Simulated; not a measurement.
# SiGeHO (quartet): PBE, r2SCAN, PBE0, B3LYP, wB97M-V, B2PLYP over vertical spin and charge gaps, cc-pVTZ

Aim: run SiGeHO (quartet) with these functionals over vertical spin and charge gaps, and hold them against the top wave-function level at the same points.

Method: cc-pVTZ, all electrons in the functionals, frozen cores in the correlation of double hybrids and RPA; program: unnamed code, Gaussian basis.

The runs, in order: PBE, r2SCAN, PBE0, B3LYP, wB97M-V, B2PLYP, at charge 0, quartet; charge 0, doublet; charge 0, sextet; charge 1, triplet; charge 1, quintet.

6 further runs of the same task are left out: 1 for a known fault of the program, 5 set aside as unsound or not needed.

**1. What is computed**

The geometry is a PBE0/def2-TZVP stationary point (not a proven minimum). No spin-orbit coupling is included. The filled d shell of Ge may be among the frozen orbitals whatever the setting's name suggests; the logs give the count.

4 atoms, charge 0, spin multiplicity 4.

Atoms are counted from 1 here; the program's logs count them from 0.

Bond lengths: Ge1–O2 1.777 Å, Ge1–H4 1.564 Å, O2–Si3 1.641 Å. Angles: O2–Ge1–H4 115.7°, Ge1–O2–Si3 150.5°.

No dispersion term is added; wB97M-V holds VV10 nonlocal correlation. B3LYP takes the VWN-RPA correlation.

The geometry shown and the zero of energy belong to the point charge 0, quartet. The yardstick, UCCSDT(Q), and other wave-function levels (R restricted, U unrestricted, valence and pair active spaces) come from earlier runs.

**2. PBE, charge 0, quartet**

The input, in.yaml:

```yaml
crystal:
  periodic: [false, false, false]
  atoms:
    - {symbol: Ge, position_ang: [0.000000, 0.004847, 1.021232]}
    - {symbol: O, position_ang: [0.000000, -0.359730, -0.718378]}
    - {symbol: Si, position_ang: [0.000000, 0.137734, -2.282184]}
    - {symbol: H, position_ang: [0.000000, 1.522968, 1.396565]}
basis:
  gaussian: {orbitals: cc-pVTZ}
magnetization: {spin_polarized: true, initial_magnetization: 3}
hamiltonian: {xc: {name: PBE}}
output: {orbitals: {seedname: orbitals}}
```

The run is started by

```
$ dft run in.yaml --threads 2 --pin off --events-out ev --progress --plain --max-ram 24576MiB --backend cuda --devices 0, --max-vram 18GiB
```

Standard output (excerpt; [...] marks lines left out):

```text
Functional definition: PBE
  name "PBE"
  cite "Perdew, Burke & Ernzerhof, Phys. Rev. Lett. 77, 3865 (1996) doi:10.1103/PhysRevLett.77.3865"
  parent pbe
[...]
859 factors; their error is unknown
[...]
mean field -66443.53381441 eV, -2441.7548306348 hartree, gradient 7.5e-6 eV, S^2 3.757102; 7 other end points of the search recorded, 0 dependent functions left out
reference -66443.53385007 eV, -2441.7548319451 hartree; 29, 26 occupied and 92, 95 virtual orbitals, 859 factors
Total energy: -66443.53385007 eV, -2441.7548319451 hartree
```

Run time: 11 s. Hardware: 1 × H100 (card shared with other runs) with 2 threads of AMD EPYC 7R13, shared host; peak host memory 0.78 GiB.

From the report: ⟨S²⟩ of the determinant 3.757 (pure quartet: 3.75).

**3. PBE, charge 0, doublet**

Changes to in.yaml since step 2:

```diff
@@ -9,3 +9,3 @@
   gaussian: {orbitals: cc-pVTZ}
-magnetization: {spin_polarized: true, initial_magnetization: 3}
+magnetization: {spin_polarized: true, initial_magnetization: 1}
 hamiltonian: {xc: {name: PBE}}
```

Launched as before.

Standard output (excerpt; [...] marks lines left out):

```text
Functional definition: PBE
  name "PBE"
  cite "Perdew, Burke & Ernzerhof, Phys. Rev. Lett. 77, 3865 (1996) doi:10.1103/PhysRevLett.77.3865"
  parent pbe
[...]
859 factors; their error is unknown
[...]
mean field -66445.10928333 eV, -2441.8127280496 hartree, gradient 2.1e-6 eV, S^2 0.755930; 8 other end points of the search recorded, 0 dependent functions left out
reference -66445.10931739 eV, -2441.8127293015 hartree; 28, 27 occupied and 93, 94 virtual orbitals, 859 factors
Total energy: -66445.10931739 eV, -2441.8127293015 hartree
```

Run time: 15 s. Hardware: 1 × H100 (card shared with other runs) with 2 threads of AMD EPYC 7R13, shared host; peak host memory 0.77 GiB.

From the report: ⟨S²⟩ of the determinant 0.756 (pure doublet: 0.75).

From charge 0, quartet: -1.575 eV.

**4. PBE, charge 0, sextet**

Changes to in.yaml since step 3:

```diff
@@ -9,3 +9,3 @@
   gaussian: {orbitals: cc-pVTZ}
-magnetization: {spin_polarized: true, initial_magnetization: 1}
+magnetization: {spin_polarized: true, initial_magnetization: 5}
 hamiltonian: {xc: {name: PBE}}
```

Same command.

Standard output (excerpt; [...] marks lines left out):

```text
Functional definition: PBE
  name "PBE"
  cite "Perdew, Burke & Ernzerhof, Phys. Rev. Lett. 77, 3865 (1996) doi:10.1103/PhysRevLett.77.3865"
  parent pbe
[...]
859 factors; their error is unknown
[...]
mean field -66439.74788633 eV, -2441.6157003439 hartree, gradient 2.2e-5 eV, S^2 8.753667; 3 other end points of the search recorded, 0 dependent functions left out
reference -66439.74792317 eV, -2441.6157016979 hartree; 30, 25 occupied and 91, 96 virtual orbitals, 859 factors
Total energy: -66439.74792317 eV, -2441.6157016979 hartree
```

Run time: 8 s. Hardware: 1 × H100 (card shared with other runs) with 2 threads of AMD EPYC 7R13, shared host; peak host memory 0.76 GiB.

From the report: ⟨S²⟩ of the determinant 8.754 (pure sextet: 8.75).

From charge 0, quartet: +3.786 eV.

**5. PBE, charge 1, triplet**

Changes to in.yaml since step 4:

```diff
@@ -9,3 +9,4 @@
   gaussian: {orbitals: cc-pVTZ}
-magnetization: {spin_polarized: true, initial_magnetization: 5}
+total_charge: 1
+magnetization: {spin_polarized: true, initial_magnetization: 2}
 hamiltonian: {xc: {name: PBE}}
```

The command is unchanged.

Standard output (excerpt; [...] marks lines left out):

```text
Functional definition: PBE
  name "PBE"
  cite "Perdew, Burke & Ernzerhof, Phys. Rev. Lett. 77, 3865 (1996) doi:10.1103/PhysRevLett.77.3865"
  parent pbe
[...]
859 factors; their error is unknown
[...]
mean field -66437.36165190 eV, -2441.5280078463 hartree, gradient 2.6e-5 eV, S^2 2.006394; 5 other end points of the search recorded, 0 dependent functions left out
reference -66437.36169176 eV, -2441.5280093110 hartree; 28, 26 occupied and 93, 95 virtual orbitals, 859 factors
Total energy: -66437.36169176 eV, -2441.5280093110 hartree
```

Run time: 17 s. Hardware: 1 × H100 (card shared with other runs) with 2 threads of AMD EPYC 7R13, shared host; peak host memory 0.77 GiB.

From the report: ⟨S²⟩ of the determinant 2.006 (pure triplet: 2.00).

From charge 0, quartet: +6.172 eV.

**6. PBE, charge 1, quintet**

Changes to in.yaml since step 5:

```diff
@@ -10,3 +10,3 @@
 total_charge: 1
-magnetization: {spin_polarized: true, initial_magnetization: 2}
+magnetization: {spin_polarized: true, initial_magnetization: 4}
 hamiltonian: {xc: {name: PBE}}
```

Launched as before.

Standard output (excerpt; [...] marks lines left out):

```text
Functional definition: PBE
  name "PBE"
  cite "Perdew, Burke & Ernzerhof, Phys. Rev. Lett. 77, 3865 (1996) doi:10.1103/PhysRevLett.77.3865"
  parent pbe
[...]
859 factors; their error is unknown
[...]
mean field -66433.37245850 eV, -2441.3814076927 hartree, gradient 1.9e-5 eV, S^2 6.009584; 8 other end points of the search recorded, 0 dependent functions left out
reference -66433.37249920 eV, -2441.3814091884 hartree; 29, 25 occupied and 92, 96 virtual orbitals, 859 factors
Total energy: -66433.37249920 eV, -2441.3814091884 hartree
```

Wall time 12 s (1 × H100 (card shared with other runs) with 2 threads of AMD EPYC 7R13, shared host); peak host memory 0.78 GiB.

From the report: ⟨S²⟩ of the determinant 6.010 (pure quintet: 6.00).

From charge 0, quartet: +10.161 eV.

**7. r2SCAN, charge 0, quartet**

Changes to in.yaml since step 6:

```diff
@@ -9,5 +9,3 @@
   gaussian: {orbitals: cc-pVTZ}
-total_charge: 1
-magnetization: {spin_polarized: true, initial_magnetization: 4}
-hamiltonian: {xc: {name: PBE}}
-output: {orbitals: {seedname: orbitals}}
+magnetization: {spin_polarized: true, initial_magnetization: 3}
+hamiltonian: {xc: {name: r2SCAN}}
```

Launched as before.

Standard output (excerpt; [...] marks lines left out):

```text
Functional definition: r2SCAN
  name "r2SCAN"
  cite "Furness, Kaplan, Ning, Perdew & Sun, J. Phys. Chem. Lett. 11, 8208 (2020) doi:10.1021/acs.jpclett.0c02405"
  cite "Furness, Kaplan, Ning, Perdew & Sun, J. Phys. Chem. Lett. 11, 9248 (2020) doi:10.1021/acs.jpclett.0c03077"
  parent r2scan
[...]
859 factors; their error is unknown
[...]
mean field -66456.29425323 eV, -2442.2237681119 hartree, gradient 1.1e-6 eV, S^2 3.764950; 5 other end points of the search recorded, 0 dependent functions left out
reference -66456.29426678 eV, -2442.2237686100 hartree; 29, 26 occupied and 92, 95 virtual orbitals, 859 factors
Total energy: -66456.29426678 eV, -2442.2237686100 hartree
```

It took 6.5 s on 1 × H100 (card shared with other runs) with 2 threads of AMD EPYC 7R13, shared host; peak host memory 0.81 GiB.

From the report: ⟨S²⟩ of the determinant 3.765 (pure quartet: 3.75).

**8. r2SCAN, charge 0, doublet**

Changes to in.yaml since step 7:

```diff
@@ -9,3 +9,3 @@
   gaussian: {orbitals: cc-pVTZ}
-magnetization: {spin_polarized: true, initial_magnetization: 3}
+magnetization: {spin_polarized: true, initial_magnetization: 1}
 hamiltonian: {xc: {name: r2SCAN}}
```

Launched as before.

Standard output (excerpt; [...] marks lines left out):

```text
Functional definition: r2SCAN
  name "r2SCAN"
  cite "Furness, Kaplan, Ning, Perdew & Sun, J. Phys. Chem. Lett. 11, 8208 (2020) doi:10.1021/acs.jpclett.0c02405"
  cite "Furness, Kaplan, Ning, Perdew & Sun, J. Phys. Chem. Lett. 11, 9248 (2020) doi:10.1021/acs.jpclett.0c03077"
  parent r2scan
[...]
859 factors; their error is unknown
[...]
mean field -66457.66031842 eV, -2442.2739700818 hartree, gradient 2.9e-6 eV, S^2 0.762632; 8 other end points of the search recorded, 0 dependent functions left out
reference -66457.66033145 eV, -2442.2739705606 hartree; 28, 27 occupied and 93, 94 virtual orbitals, 859 factors
Total energy: -66457.66033145 eV, -2442.2739705606 hartree
```

It took 19 s on 1 × H100 (card shared with other runs) with 2 threads of AMD EPYC 7R13, shared host; peak host memory 0.82 GiB.

From the report: ⟨S²⟩ of the determinant 0.763 (pure doublet: 0.75).

From charge 0, quartet: -1.366 eV.

**9. r2SCAN, charge 0, sextet**

Changes to in.yaml since step 8:

```diff
@@ -9,3 +9,3 @@
   gaussian: {orbitals: cc-pVTZ}
-magnetization: {spin_polarized: true, initial_magnetization: 1}
+magnetization: {spin_polarized: true, initial_magnetization: 5}
 hamiltonian: {xc: {name: r2SCAN}}
```

Launched as before.

Standard output (excerpt; [...] marks lines left out):

```text
Functional definition: r2SCAN
  name "r2SCAN"
  cite "Furness, Kaplan, Ning, Perdew & Sun, J. Phys. Chem. Lett. 11, 8208 (2020) doi:10.1021/acs.jpclett.0c02405"
  cite "Furness, Kaplan, Ning, Perdew & Sun, J. Phys. Chem. Lett. 11, 9248 (2020) doi:10.1021/acs.jpclett.0c03077"
  parent r2scan
[...]
859 factors; their error is unknown
[...]
mean field -66452.92392383 eV, -2442.0999107911 hartree, gradient 3.6e-5 eV, S^2 8.758638; 0 other end points of the search recorded, 0 dependent functions left out
reference -66452.92393805 eV, -2442.0999113139 hartree; 30, 25 occupied and 91, 96 virtual orbitals, 859 factors
Total energy: -66452.92393805 eV, -2442.0999113139 hartree
```

Run time: 6.5 s. Hardware: 1 × H100 (card shared with other runs) with 2 threads of AMD EPYC 7R13, shared host; peak host memory 0.79 GiB.

From the report: ⟨S²⟩ of the determinant 8.759 (pure sextet: 8.75).

From charge 0, quartet: +3.370 eV.

**10. r2SCAN, charge 1, triplet**

Changes to in.yaml since step 9:

```diff
@@ -9,3 +9,5 @@
   gaussian: {orbitals: cc-pVTZ}
-magnetization: {spin_polarized: true, initial_magnetization: 5}
+total_charge: 1
+magnetization: {spin_polarized: true, initial_magnetization: 2}
 hamiltonian: {xc: {name: r2SCAN}}
+output: {forces: true}
```

Same command.

Standard output:

```text
Functional definition: r2SCAN
  name "r2SCAN"
  cite "Furness, Kaplan, Ning, Perdew & Sun, J. Phys. Chem. Lett. 11, 8208 (2020) doi:10.1021/acs.jpclett.0c02405"
  cite "Furness, Kaplan, Ning, Perdew & Sun, J. Phys. Chem. Lett. 11, 9248 (2020) doi:10.1021/acs.jpclett.0c03077"
  parent r2scan
  parameter k0 = 0.174
  parameter k1 = 0.065
  parameter a1 = 4.9479
  exchange = r2scan_x(k0 = k0, k1 = k1, a1 = a1)
  correlation = r2scan_c
859 factors; their error is unknown
mean field evaluation 1: about -66429.1364 eV, gradient 7.7e1 eV
mean field evaluation 2: about -66241.5547 eV, gradient 1.5e2 eV
mean field evaluation 4: about -66444.7671 eV, gradient 2.4e1 eV
mean field evaluation 8: about -66449.9957 eV, gradient 5.5e-1 eV
mean field evaluation 16: about -66449.9739 eV, gradient 2.7e-3 eV
mean field evaluation 32: about -66448.8395 eV, gradient 9.3e-4 eV
mean field -66449.97386323 eV, -2441.9914980637 hartree, gradient 4.8e-5 eV, S^2 2.013539; 6 other end points of the search recorded, 0 dependent functions left out
the calculation of the forces begins
reference -66449.97387792 eV, -2441.9914986036 hartree; 28, 26 occupied and 93, 95 virtual orbitals, 859 factors
Total energy: -66449.97387792 eV, -2441.9914986036 hartree
Atom 0 at     0.000000     0.004847     1.021232 Å, force    -0.000000    -0.269008     0.737771 eV/Å
Atom 1 at     0.000000    -0.359730    -0.718378 Å, force     0.000000     0.949135    -1.785181 eV/Å
Atom 2 at     0.000000     0.137734    -2.282184 Å, force     0.000000    -0.684588     1.175903 eV/Å
Atom 3 at     0.000000     1.522968     1.396565 Å, force     0.000000     0.004462    -0.128493 eV/Å
Dipole moment:     0.000000     0.236569    -0.650048 e Å
```

Run time: 18 s. Hardware: 1 × H100 (card shared with other runs) with 2 threads of AMD EPYC 7R13, shared host; peak host memory 0.8 GiB.

From the report: ⟨S²⟩ of the determinant 2.014 (pure triplet: 2.00).

From charge 0, quartet: +6.320 eV.

**11. r2SCAN, charge 1, quintet**

Changes to in.yaml since step 10:

```diff
@@ -10,3 +10,3 @@
 total_charge: 1
-magnetization: {spin_polarized: true, initial_magnetization: 2}
+magnetization: {spin_polarized: true, initial_magnetization: 4}
 hamiltonian: {xc: {name: r2SCAN}}
```

Same command.

Standard output:

```text
Functional definition: r2SCAN
  name "r2SCAN"
  cite "Furness, Kaplan, Ning, Perdew & Sun, J. Phys. Chem. Lett. 11, 8208 (2020) doi:10.1021/acs.jpclett.0c02405"
  cite "Furness, Kaplan, Ning, Perdew & Sun, J. Phys. Chem. Lett. 11, 9248 (2020) doi:10.1021/acs.jpclett.0c03077"
  parent r2scan
  parameter k0 = 0.174
  parameter k1 = 0.065
  parameter a1 = 4.9479
  exchange = r2scan_x(k0 = k0, k1 = k1, a1 = a1)
  correlation = r2scan_c
859 factors; their error is unknown
mean field evaluation 1: about -66424.9336 eV, gradient 7.7e1 eV
mean field evaluation 2: about -66251.3965 eV, gradient 1.5e2 eV
mean field evaluation 4: about -66443.8402 eV, gradient 1.8e1 eV
mean field evaluation 8: about -66446.3338 eV, gradient 5.7e-1 eV
mean field evaluation 16: about -66446.3134 eV, gradient 2.1e-3 eV
mean field evaluation 32: about -66445.4187 eV, gradient 2.3e-3 eV
mean field evaluation 64: about -66445.7144 eV, gradient 5.6e0 eV
mean field -66446.31335188 eV, -2441.8569767528 hartree, gradient 1.9e-5 eV, S^2 6.020354; 7 other end points of the search recorded, 0 dependent functions left out
the calculation of the forces begins
reference -66446.31336725 eV, -2441.8569773177 hartree; 29, 25 occupied and 92, 96 virtual orbitals, 859 factors
Total energy: -66446.31336725 eV, -2441.8569773177 hartree
Atom 0 at     0.000000     0.004847     1.021232 Å, force    -0.000000    -0.423371    -0.424817 eV/Å
Atom 1 at     0.000000    -0.359730    -0.718378 Å, force     0.000000     0.401775     0.095209 eV/Å
Atom 2 at     0.000000     0.137734    -2.282184 Å, force    -0.000000    -0.181650     0.352471 eV/Å
Atom 3 at     0.000000     1.522968     1.396565 Å, force     0.000000     0.203246    -0.022864 eV/Å
Dipole moment:     0.000000     0.269279    -0.355936 e Å
```

Wall time 11 s (1 × H100 (card shared with other runs) with 2 threads of AMD EPYC 7R13, shared host); peak host memory 0.8 GiB.

From the report: ⟨S²⟩ of the determinant 6.020 (pure quintet: 6.00).

From charge 0, quartet: +9.981 eV.

**12. PBE0, charge 0, quartet**

Changes to in.yaml since step 11:

```diff
@@ -9,5 +9,4 @@
   gaussian: {orbitals: cc-pVTZ}
-total_charge: 1
-magnetization: {spin_polarized: true, initial_magnetization: 4}
-hamiltonian: {xc: {name: r2SCAN}}
-output: {forces: true}
+magnetization: {spin_polarized: true, initial_magnetization: 3}
+hamiltonian: {xc: {name: PBE0}}
+output: {orbitals: {seedname: orbitals}}
```

The command is unchanged.

Standard output (excerpt; [...] marks lines left out):

```text
Functional definition: PBE0
  name "PBE0"
  cite "Adamo & Barone, J. Chem. Phys. 110, 6158 (1999) doi:10.1063/1.478522"
  cite "Perdew, Burke & Ernzerhof, Phys. Rev. Lett. 77, 3865 (1996) doi:10.1103/PhysRevLett.77.3865"
  parent pbe
[...]
925 factors; their error is unknown
[...]
mean field -66445.54052783 eV, -2441.8285759929 hartree, gradient 1.5e-6 eV, S^2 3.760767; 1 other end points of the search recorded, 0 dependent functions left out
reference -66445.54055488 eV, -2441.8285769868 hartree; 29, 26 occupied and 92, 95 virtual orbitals, 925 factors
Total energy: -66445.54055488 eV, -2441.8285769868 hartree
```

It took 7 s on 1 × H100 (card shared with other runs) with 2 threads of AMD EPYC 7R13, shared host; peak host memory 0.81 GiB.

From the report: ⟨S²⟩ of the determinant 3.761 (pure quartet: 3.75).

Orbitals, density, ELF and potential are computed afterwards from the orbital file.

Frontier orbitals at PBE0/cc-pVTZ (alpha spin), with the share of their density that lies nearest to each atom:

```csv
orbital,energy (eV),lies on
HOMO,-4.36,Si3 87 %; O2 11 %
LUMO,-2.08,Si3 82 %; O2 14 %
```

ELF in a plane through or near 4 of the atoms.

Ten even steps from '0' (0.00) to '9' (1.00):
```
0000000000000000000000000000
0000000000000000000000000000
0000000000000002343210000000
0000000000000003565430000000
0001221000221114566641000000
0046763002666222224552000000
0278986113788522432342000000
1489998325888634662231000000
2699998325712835562242000000
3699995013856742432564200000
2689972752778631126997400000
2489962783455422479999710000
0257872332431001699999820000
0136787347741001699999820000
0014689999973000489999600000
0002489999985000047884100000
0001378999986000003331000000
0000157999875000000000000000
0000013666431000000000000000
0000000122100000000000000000
```
The map spans 9.4 Å across and 6.6 Å up, centred on the molecule. Atoms in the plane (x, y in Å): Ge1 (1.0, 0.7), O2 (-0.8, 0.5), Si3 (-2.1, -0.5), H4 (1.8, -0.7).

On the surface of density 0.002 e/bohr³ the electrostatic potential runs from -0.71 V near Si3 to 1.54 V near Ge1.

The spin density lies nearest to Ge1 47 %; Si3 33 %; H4 13 %; O2 7 %.

**13. PBE0, charge 0, doublet**

Changes to in.yaml since step 12:

```diff
@@ -9,3 +9,3 @@
   gaussian: {orbitals: cc-pVTZ}
-magnetization: {spin_polarized: true, initial_magnetization: 3}
+magnetization: {spin_polarized: true, initial_magnetization: 1}
 hamiltonian: {xc: {name: PBE0}}
```

Same command.

Standard output (excerpt; [...] marks lines left out):

```text
Functional definition: PBE0
  name "PBE0"
  cite "Adamo & Barone, J. Chem. Phys. 110, 6158 (1999) doi:10.1063/1.478522"
  cite "Perdew, Burke & Ernzerhof, Phys. Rev. Lett. 77, 3865 (1996) doi:10.1103/PhysRevLett.77.3865"
  parent pbe
[...]
925 factors; their error is unknown
[...]
mean field -66446.97330321 eV, -2441.8812295167 hartree, gradient 8.7e-6 eV, S^2 0.758517; 2 other end points of the search recorded, 0 dependent functions left out
reference -66446.97332873 eV, -2441.8812304548 hartree; 28, 27 occupied and 93, 94 virtual orbitals, 925 factors
Total energy: -66446.97332873 eV, -2441.8812304548 hartree
```

It took 11 s on 1 × H100 (card shared with other runs) with 2 threads of AMD EPYC 7R13, shared host; peak host memory 0.8 GiB.

From the report: ⟨S²⟩ of the determinant 0.759 (pure doublet: 0.75).

From charge 0, quartet: -1.433 eV.

**14. PBE0, charge 0, sextet**

Changes to in.yaml since step 13:

```diff
@@ -9,3 +9,3 @@
   gaussian: {orbitals: cc-pVTZ}
-magnetization: {spin_polarized: true, initial_magnetization: 1}
+magnetization: {spin_polarized: true, initial_magnetization: 5}
 hamiltonian: {xc: {name: PBE0}}
```

Same command.

Standard output (excerpt; [...] marks lines left out):

```text
Functional definition: PBE0
  name "PBE0"
  cite "Adamo & Barone, J. Chem. Phys. 110, 6158 (1999) doi:10.1063/1.478522"
  cite "Perdew, Burke & Ernzerhof, Phys. Rev. Lett. 77, 3865 (1996) doi:10.1103/PhysRevLett.77.3865"
  parent pbe
[...]
925 factors; their error is unknown
[...]
mean field -66441.94924425 eV, -2441.6965987554 hartree, gradient 4.5e-5 eV, S^2 8.755850; 0 other end points of the search recorded, 0 dependent functions left out
reference -66441.94927221 eV, -2441.6965997831 hartree; 30, 25 occupied and 91, 96 virtual orbitals, 925 factors
Total energy: -66441.94927221 eV, -2441.6965997831 hartree
```

It took 5.5 s on 1 × H100 (card shared with other runs) with 2 threads of AMD EPYC 7R13, shared host; peak host memory 0.79 GiB.

From the report: ⟨S²⟩ of the determinant 8.756 (pure sextet: 8.75).

From charge 0, quartet: +3.591 eV.

**15. PBE0, charge 1, triplet**

Changes to in.yaml since step 14:

```diff
@@ -9,4 +9,5 @@
   gaussian: {orbitals: cc-pVTZ}
-magnetization: {spin_polarized: true, initial_magnetization: 5}
+total_charge: 1
+magnetization: {spin_polarized: true, initial_magnetization: 2}
 hamiltonian: {xc: {name: PBE0}}
-output: {orbitals: {seedname: orbitals}}
+output: {forces: true, orbitals: {seedname: orbitals}}
```

Launched as before.

Standard output (excerpt; [...] marks lines left out):

```text
Functional definition: PBE0
  name "PBE0"
  cite "Adamo & Barone, J. Chem. Phys. 110, 6158 (1999) doi:10.1063/1.478522"
  cite "Perdew, Burke & Ernzerhof, Phys. Rev. Lett. 77, 3865 (1996) doi:10.1103/PhysRevLett.77.3865"
  parent pbe
[...]
925 factors; their error is unknown
[...]
mean field -66439.19605177 eV, -2441.5954207980 hartree, gradient 3.6e-5 eV, S^2 2.010479; 1 other end points of the search recorded, 0 dependent functions left out
[...]
Total energy: -66439.19608194 eV, -2441.5954219068 hartree
Atom 0 at     0.000000     0.004847     1.021232 Å, force    -0.000000    -0.286861     0.787461 eV/Å
Atom 1 at     0.000000    -0.359730    -0.718378 Å, force     0.000000     1.021204    -2.149731 eV/Å
Atom 2 at     0.000000     0.137734    -2.282184 Å, force    -0.000000    -0.776492     1.478044 eV/Å
Atom 3 at     0.000000     1.522968     1.396565 Å, force     0.000000     0.042148    -0.115774 eV/Å
Dipole moment:     0.000000     0.247753    -0.730392 e Å
```

Run time: 15 s. Hardware: 1 × H100 (card shared with other runs) with 2 threads of AMD EPYC 7R13, shared host; peak host memory 0.79 GiB.

From the report: ⟨S²⟩ of the determinant 2.010 (pure triplet: 2.00).

From charge 0, quartet: +6.344 eV.

(Part 1 of 3 ends here.)
